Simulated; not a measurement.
# Al: energy over the lattice constants a and c

How does the energy of Al (P6_3/mmc, No. 194; 4 atoms in the cell) change over two coordinates at once? A grid of runs gives the map.

Computed with an electronic-structure code (DFT PBE+D3(BJ), scalar-relativistic, plane waves, PAW, unless a step's input says otherwise).

72 further runs of the same task are left out: 72 set aside as unsound or not needed.

### 1 The structure to begin with

It takes space group P6_3/mmc (No. 194, hexagonal). The conventional cell has a = 2.815 Å, b = 2.815 Å, c = 9.242 Å, α = 90.00°, β = 90.00°, γ = 120.00°. Around Al (site symmetry -3m) lie 12 Al at 2.81 to 2.82 Å. Al (site symmetry -6m2) has 12 Al at 2.81 to 2.82 Å as nearest neighbours.

Structure file:

```cif
data_structure
_symmetry_space_group_name_H-M 'P6_3/mmc'
_symmetry_Int_Tables_number 194
_cell_length_a 2.8148
_cell_length_b 2.8148
_cell_length_c 9.2418
_cell_angle_alpha 90.000
_cell_angle_beta 90.000
_cell_angle_gamma 120.000
_cell_volume 63.41
loop_
_atom_site_label
_atom_site_type_symbol
_atom_site_symmetry_multiplicity
_atom_site_Wyckoff_symbol
_atom_site_fract_x
_atom_site_fract_y
_atom_site_fract_z
_atom_site_occupancy
Al1 Al 2 a 0.00000 0.00000 0.00000 1
Al2 Al 2 c 0.33333 0.66667 0.25000 1
```

It goes back to an entry of the Materials Project, which need not be the stable form.

It is the result of an earlier relaxation at this level (volume 15.85 Å³/atom; gap on the mesh: none (metal)).

### 2 Reference cell

Contents of input.yaml:

```yaml
crystal:
  lattice:
    - [2.814778236, 0.0, 0.0]
    - [-1.407389118, 2.4376694584, 0.0]
    - [0.0, 0.0, 9.2417962341]
  atoms:
    - { symbol: Al, position: [0.0, 0.0, 0.0] }
    - { symbol: Al, position: [0.3333333333, 0.6666666667, 0.25] }
    - { symbol: Al, position: [0.0, 0.0, 0.5] }
    - { symbol: Al, position: [0.6666666667, 0.3333333333, 0.75] }
basis:
  ecutwfc: 420
kpoints:
  mp_grid: { grid: [18, 18, 4] }
hamiltonian:
  xc: pbe
  dispersion: d3bj
scf:
  occupations: { method: gaussian, width: 0.15 }
output:
  forces: true
  stress: true
  eigenvalues: true
  write_density: true
  write_potential: true
  elf: true
  volumetric_format: npy
```

Launch:

```sh
$ dft run input.yaml --threads 2 --pin off --max-ram 4096MiB --backend cpu --events-out ev --progress --plain --runs-dir out
```

The program printed (excerpt; [...] marks lines left out):

```text
Warning: RAYON_NUM_THREADS=2 ignored (pool sized by the plan → 2); use --threads N
[...]
Pseudopotentials: kind: paw
Pseudopotential: Al, paw, valence charge 3, recommended cutoff 420 eV (normal), Al.paw
Functional definition: PBE
[...]
Crystal: 4 atoms, lattice volume = 63.413 Å³
Basis set: ecut = 420 eV, 1243 PW (Γ), exchange–correlation on 40×40×128 points (8 copies of the dense FFT grid, shifted against one another)
Bands: 10, of which v1, the nominal top of the filled ones, is band 6 counted from 1 (5 counted from 0)
Symmetry: 24 space group operations
Space group: P63/mmc (ITA 194), of the structure as read, at distance tolerance 4.0e-5 Å
k-points: 111 of 1296
[...]
SCF iter   1: F=—  HF=-2151.342009 eV  |F-HF|=—  |Δ(HF+E_count)|=         —  Δρ=1.30e-3  dr2=1.18e-3  ethr=1.77e-3  ⟨swp⟩=6.9  Hψ=20923  notcnv=0  defer=5
[...]
SCF iter   6: F=-2151.341888 eV  HF=-2151.341888 eV  |F-HF|=1.07e-9  |Δ(HF+E_count)|=   1.33e-9  Δρ=1.11e-6  dr2=1.65e-9  ethr=1.27e-10  ⟨swp⟩=8.2  Hψ=8758  notcnv=0
[...]
SCF converged after 6 iterations
Free energy (F): -2151.341888 eV
[...]
E sigma→0 (E₀):  -2151.332791 eV
Entropy (-TS):   -0.018195 eV (-4.549 meV/atom)
Fermi energy:    8.334036 eV
[...]
--- Forces (eV/Å), atoms counted from 1 ---
  atom   1  Al     0.00000000     0.00000000     0.00000000
  atom   2  Al     0.00000000    -0.00000000     0.00000000
  atom   3  Al     0.00000000     0.00000000     0.00000000
  atom   4  Al     0.00000000     0.00000000     0.00000000
[...]
--- Stress (GPa, compression-positive) ---
       -0.110963       0.000000      -0.000000
       -0.000000      -0.110963       0.000000
       -0.000000       0.000000       0.247784
  P = ⅓ Tr σ = 0.0086 GPa (0.086 kbar)
--- Band table (eV; the first three rows and the last of 111) ---
  k-point 0: bands = ["-3.0406", "-1.3221", "-1.3167", "3.5913", "3.8643", "11.7753", "11.7871", "19.4044", "19.4044", "19.5234", "19.5234", "20.4388", "20.4388", "20.5760"]
[...]
```

It took 2 s on 2 threads of Intel Xeon 6975P-C (Granite Rapids), shared host; peak memory 0.45 GiB.

Density in a lattice plane of the grid's cell (edges 2.81 and 9.24 Å, at 0.000 of the third edge), which holds Al.

Ten even steps from '0' (0.06 e/Å³) to '9' (0.22 e/Å³):
```
24888884
99876789
88877788
88998998
89998999
88998998
88877788
99876789
24888884
00699960
24888884
99876789
88877788
88998998
89998999
88998998
88877788
99876789
24888884
00699960
```
Columns run along the first of these edges and rows up along the second, over one cell in 8 and 20 even steps from the bottom left corner. Atoms in the plane (fractional): Al at (0.00, 0.00), Al at (0.00, 0.50).

ELF in the same plane.

Values, 12 rows by 6 columns:
```
0.39 0.52 0.55 0.49 0.55 0.52
0.55 0.55 0.55 0.52 0.55 0.55
0.56 0.61 0.59 0.45 0.59 0.61
0.55 0.55 0.55 0.52 0.55 0.55
0.38 0.51 0.55 0.50 0.55 0.51
0.28 0.06 0.59 0.61 0.59 0.06
0.38 0.51 0.55 0.50 0.55 0.51
0.55 0.55 0.55 0.52 0.55 0.55
0.56 0.61 0.59 0.45 0.59 0.61
0.55 0.55 0.55 0.52 0.55 0.55
0.39 0.52 0.55 0.49 0.55 0.52
0.30 0.06 0.59 0.62 0.59 0.06
```
Columns run along the first of these edges and rows up along the second, over one cell in 6 and 12 even steps from the bottom left corner. Atoms in the plane (fractional): Al at (0.00, 0.00), Al at (0.00, 0.50).

Both are smooth fields of the valence electrons: close to the nuclei they are not physical.

Maxima of ELF outside the ion cores: 0.66 beside Al, off the lines to its neighbours, 1.1 Å from Al; 0.64 on the Al–Al line, 1.1 Å from Al.

### 3 The grid

The energy is mapped over the lattice constants a and c of the conventional cell.

- lattice constant a (and b): 11 values from 2.730 to 2.899 Å
- lattice constant c: 11 values from 7.911 to 10.573 Å

Nothing else is relaxed (symmetry fixes all fractional coordinates). Energies count from the relaxed crystal. Points are written as (first, second).

Of the runs on the grid, 8 are shown in the steps below; the others differ only in the two coordinates.

### 4 Grid point (2.865 Å, 9.508 Å)

Edit input.yaml of step 2 so:

```diff
@@ -2,5 +2,5 @@
   lattice:
-    - [2.814778236, 0.0, 0.0]
-    - [-1.407389118, 2.4376694584, 0.0]
-    - [0.0, 0.0, 9.2417962341]
+    - [2.8654, 0.0, 0.0]
+    - [-1.4327, 2.481509192, 0.0]
+    - [0.0, 0.0, 9.508]
   atoms:
@@ -23,5 +23 @@
   eigenvalues: true
-  write_density: true
-  write_potential: true
-  elf: true
-  volumetric_format: npy
```

Launch:

```sh
$ dft run input.yaml --threads 2 --pin off --max-ram 4096MiB --backend cpu --events-out ev --progress --plain --runs-dir out
```

The program printed (excerpt; [...] marks lines left out):

```text
Warning: RAYON_NUM_THREADS=2 ignored (pool sized by the plan → 2); use --threads N
[...]
[... 3 set-up lines as earlier in the session ...]
[...]
Crystal: 4 atoms, lattice volume = 67.607 Å³
Basis set: ecut = 420 eV, 1315 PW (Γ), exchange–correlation on 40×40×128 points (8 copies of the dense FFT grid, shifted against one another)
Bands: 10, of which v1, the nominal top of the filled ones, is band 6 counted from 1 (5 counted from 0)
[... 1 set-up line as earlier in the session ...]
Space group: P63/mmc (ITA 194), of the structure as read, at distance tolerance 4.1e-5 Å
k-points: 111 of 1296
[...]
SCF iter   1: F=—  HF=-2151.276815 eV  |F-HF|=—  |Δ(HF+E_count)|=         —  Δρ=1.06e-3  dr2=7.48e-4  ethr=1.77e-3  ⟨swp⟩=6.8  Hψ=20542  notcnv=0  defer=10
[...]
SCF iter   6: F=-2151.276788 eV  HF=-2151.276788 eV  |F-HF|=9.20e-10  |Δ(HF+E_count)|=   5.63e-9  Δρ=1.15e-6  dr2=1.60e-9  ethr=3.56e-11  ⟨swp⟩=5.0  Hψ=6805  notcnv=0
[...]
SCF converged after 6 iterations
Free energy (F): -2151.276788 eV
[...]
E sigma→0 (E₀):  -2151.267300 eV
Entropy (-TS):   -0.018976 eV (-4.744 meV/atom)
Fermi energy:    7.666265 eV
[...]
--- Forces (eV/Å), atoms counted from 1 ---
  atom   1  Al     0.00000000     0.00000000     0.00000000
  atom   2  Al     0.00000000     0.00000000     0.00000000
  atom   3  Al     0.00000000     0.00000000     0.00000000
  atom   4  Al     0.00000000    -0.00000000     0.00000000
[...]
--- Stress (GPa, compression-positive) ---
       -4.625796       0.000000       0.000000
        0.000000      -4.625796       0.000000
        0.000000       0.000000      -4.882753
  P = ⅓ Tr σ = -4.7114 GPa (-47.114 kbar)
--- Band table (eV; the first three rows and the last of 111) ---
  k-point 0: bands = ["-3.2680", "-1.6430", "-1.6379", "3.1249", "3.1545", "10.7874", "10.7973", "18.3912", "18.3912", "18.5734", "18.5734", "19.5192", "19.5192", "19.5709"]
[...]
```

It took 1.9 s on 2 threads of Intel Xeon 6975P-C (Granite Rapids), shared host; peak memory 0.43 GiB.

On the map this point reads 16 meV/atom.

### 5 Grid point (2.730 Å, 7.911 Å)

Edit input.yaml of step 4 so:

```diff
@@ -2,5 +2,5 @@
   lattice:
-    - [2.8654, 0.0, 0.0]
-    - [-1.4327, 2.481509192, 0.0]
-    - [0.0, 0.0, 9.508]
+    - [2.7303, 0.0, 0.0]
+    - [-1.36515, 2.36450916, 0.0]
+    - [0.0, 0.0, 7.911]
   atoms:
```

Launch:

```sh
$ dft run input.yaml --threads 2 --pin off --max-ram 4096MiB --backend cpu --events-out ev --progress --plain --runs-dir out
```

The program printed (excerpt; [...] marks lines left out):

```text
Warning: RAYON_NUM_THREADS=2 ignored (pool sized by the plan → 2); use --threads N
[...]
[... 3 set-up lines as earlier in the session ...]
[...]
Crystal: 4 atoms, lattice volume = 51.072 Å³
Basis set: ecut = 420 eV, 993 PW (Γ), exchange–correlation on 40×40×108 points (8 copies of the dense FFT grid, shifted against one another)
Bands: 10, of which v1, the nominal top of the filled ones, is band 6 counted from 1 (5 counted from 0)
[... 1 set-up line as earlier in the session ...]
Space group: P63/mmc (ITA 194), of the structure as read, at distance tolerance 3.7e-5 Å
k-points: 111 of 1296
[...]
SCF iter   1: F=—  HF=-2150.064816 eV  |F-HF|=—  |Δ(HF+E_count)|=         —  Δρ=2.71e-3  dr2=3.85e-3  ethr=1.77e-3  ⟨swp⟩=6.6  Hψ=9298  notcnv=0
[...]
SCF iter   6: F=-2150.063556 eV  HF=-2150.063556 eV  |F-HF|=9.39e-10  |Δ(HF+E_count)|=   4.32e-8  Δρ=1.76e-6  dr2=1.97e-9  ethr=8.33e-10  ⟨swp⟩=5.1  Hψ=4572  notcnv=0
[...]
SCF converged after 6 iterations
Free energy (F): -2150.063556 eV
[...]
E sigma→0 (E₀):  -2150.056874 eV
Entropy (-TS):   -0.013365 eV (-3.341 meV/atom)
Fermi energy:    10.778068 eV
[...]
--- Forces (eV/Å), atoms counted from 1 ---
  atom   1  Al     0.00000000     0.00000000     0.00000000
  atom   2  Al    -0.00000000     0.00000000     0.00000000
  atom   3  Al     0.00000000     0.00000000    -0.00000000
  atom   4  Al     0.00000000    -0.00000000     0.00000000
[...]
--- Stress (GPa, compression-positive) ---
       23.206512       0.000000       0.000000
       -0.000000      23.206512       0.000000
        0.000000       0.000000      50.560631
  P = ⅓ Tr σ = 32.3246 GPa (323.246 kbar)
--- Band table (eV; the first three rows and the last of 111) ---
  k-point 0: bands = ["-2.1274", "0.1994", "0.2050", "6.2212", "7.7655", "17.4717", "17.5651", "21.5141", "21.5141", "21.5597"]
[...]
```

Wall time 0.88 s (2 threads of Intel Xeon 6975P-C (Granite Rapids), shared host); peak memory 0.39 GiB.

Energy on the map's scale: 320 meV/atom.

### 6 Grid point (2.865 Å, 7.911 Å)

Edit input.yaml of step 5 so:

```diff
@@ -2,4 +2,4 @@
   lattice:
-    - [2.7303, 0.0, 0.0]
-    - [-1.36515, 2.36450916, 0.0]
+    - [2.8654, 0.0, 0.0]
+    - [-1.4327, 2.481509192, 0.0]
     - [0.0, 0.0, 7.911]
```

Launch:

```sh
$ dft run input.yaml --threads 2 --pin off --max-ram 4096MiB --backend cpu --events-out ev --progress --plain --runs-dir out
```

The program printed (excerpt; [...] marks lines left out):

```text
Warning: RAYON_NUM_THREADS=2 ignored (pool sized by the plan → 2); use --threads N
[...]
[... 3 set-up lines as earlier in the session ...]
[...]
Crystal: 4 atoms, lattice volume = 56.251 Å³
Basis set: ecut = 420 eV, 1119 PW (Γ), exchange–correlation on 40×40×108 points (8 copies of the dense FFT grid, shifted against one another)
Bands: 10, of which v1, the nominal top of the filled ones, is band 6 counted from 1 (5 counted from 0)
[... 1 set-up line as earlier in the session ...]
Space group: P63/mmc (ITA 194), of the structure as read, at distance tolerance 3.8e-5 Å
k-points: 111 of 1296
[...]
SCF iter   1: F=—  HF=-2150.571613 eV  |F-HF|=—  |Δ(HF+E_count)|=         —  Δρ=1.81e-3  dr2=1.96e-3  ethr=1.77e-3  ⟨swp⟩=7.0  Hψ=20557  notcnv=0
[...]
SCF iter   6: F=-2150.570972 eV  HF=-2150.570972 eV  |F-HF|=1.09e-8  |Δ(HF+E_count)|=   1.73e-9  Δρ=3.84e-6  dr2=1.64e-8  ethr=5.62e-10  ⟨swp⟩=5.3  Hψ=7379  notcnv=0
[...]
SCF converged after 6 iterations
Free energy (F): -2150.570972 eV
[...]
E sigma→0 (E₀):  -2150.562231 eV
Entropy (-TS):   -0.017483 eV (-4.371 meV/atom)
Fermi energy:    9.679632 eV
[...]
--- Forces (eV/Å), atoms counted from 1 ---
  atom   1  Al    -0.00000000     0.00000000     0.00000000
  atom   2  Al     0.00000000    -0.00000000     0.00000000
  atom   3  Al    -0.00000000     0.00000000     0.00000000
  atom   4  Al     0.00000000     0.00000000     0.00000000
[...]
--- Stress (GPa, compression-positive) ---
        9.837916       0.000000       0.000000
        0.000000       9.837916       0.000000
        0.000000       0.000000      33.004926
  P = ⅓ Tr σ = 17.5603 GPa (175.603 kbar)
--- Band table (eV; the first three rows and the last of 111) ---
  k-point 0: bands = ["-2.5758", "-0.2456", "-0.2403", "5.7899", "7.3627", "17.0160", "17.1739", "18.8481", "18.8481", "19.1173", "19.1173", "20.2872", "20.2872", "20.5747"]
[...]
```

It took 1.5 s on 2 threads of Intel Xeon 6975P-C (Granite Rapids), shared host; peak memory 0.41 GiB.

On the map this point reads 193 meV/atom.

(Continued in part 2 of 2.)
